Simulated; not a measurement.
The system is YP2Pd2.

```
Pd Y P
1.0
    -2.04274    2.04274    4.92853
     2.04274   -2.04274    4.92853
     2.04274    2.04274   -4.92853
Pd Y P
2 1 2
Cartesian
  2.0427 0.0000 2.4643
  0.0000 2.0427 2.4643
  0.0000 0.0000 0.0000
  0.0000 0.0000 6.0183
  0.0000 0.0000 3.8387
```

The cell is a database's computed one.

- Program: an electronic-structure code
- Task: single point
- Functional: PBEsol
- Potentials or basis: built-in PAW
- Cutoff: 420 eV (not typed: the program's choice for these potentials)
- k mesh: 9 × 9 × 9
- Occupations: fermi-dirac, width 0.05 eV
- Spin: no spin polarisation

On this cell: pressure -3.8 GPa; largest force 0.394 eV/Å; band gap on the k mesh none (metal or under the smearing width).


```
CELL_PARAMETERS angstrom
-2.04274 2.04274 4.92853
2.04274 -2.04274 4.92853
2.04274 2.04274 -4.92853
ATOMIC_POSITIONS crystal
Pd 0.25353 0.74701 0.49975
Pd 0.75405 0.24795 0.49743
Y 0.99917 0.99810 0.99638
P 0.61418 0.60722 0.00134
P 0.38569 0.39502 0.00206
```

Question: What changes?

Answer: The energy (extrapolated to zero smearing) moves by +1.6 meV/atom; pressure -3.7 GPa; largest force 0.489 eV/Å; band gap on the k mesh none (metal or under the smearing width).

Forces in eV/Å, atoms in the order of the input:
```
Pd   0.134  0.012 -0.049
Pd   0.004 -0.085 -0.063
Y    0.038  0.029  0.021
P    0.014 -0.071  0.484
P   -0.191  0.115 -0.393
```

Stress tensor (GPa, compression positive):
```
-4.10  0.01 -0.27
 0.01 -4.13  0.23
-0.27  0.23 -2.97
```

Caveats: the PAW data sets come from PBE, with cores solved anew for the run's functional, which leaves a small shift of forces and pressure.

Time and hardware: of two timed runs behind this (PBEsol single point; inputs of 5 atoms), the shorter took 6.8 s of wall time and the longer 56 s, on one thread of Intel Xeon at 2.3 GHz. Launch command: `dft run input.yaml --threads 1 --pin off --max-ram 3584MiB --backend cpu --events-out ev --progress --plain --runs-dir out`. The hosts were shared with other jobs. The program was a development build.
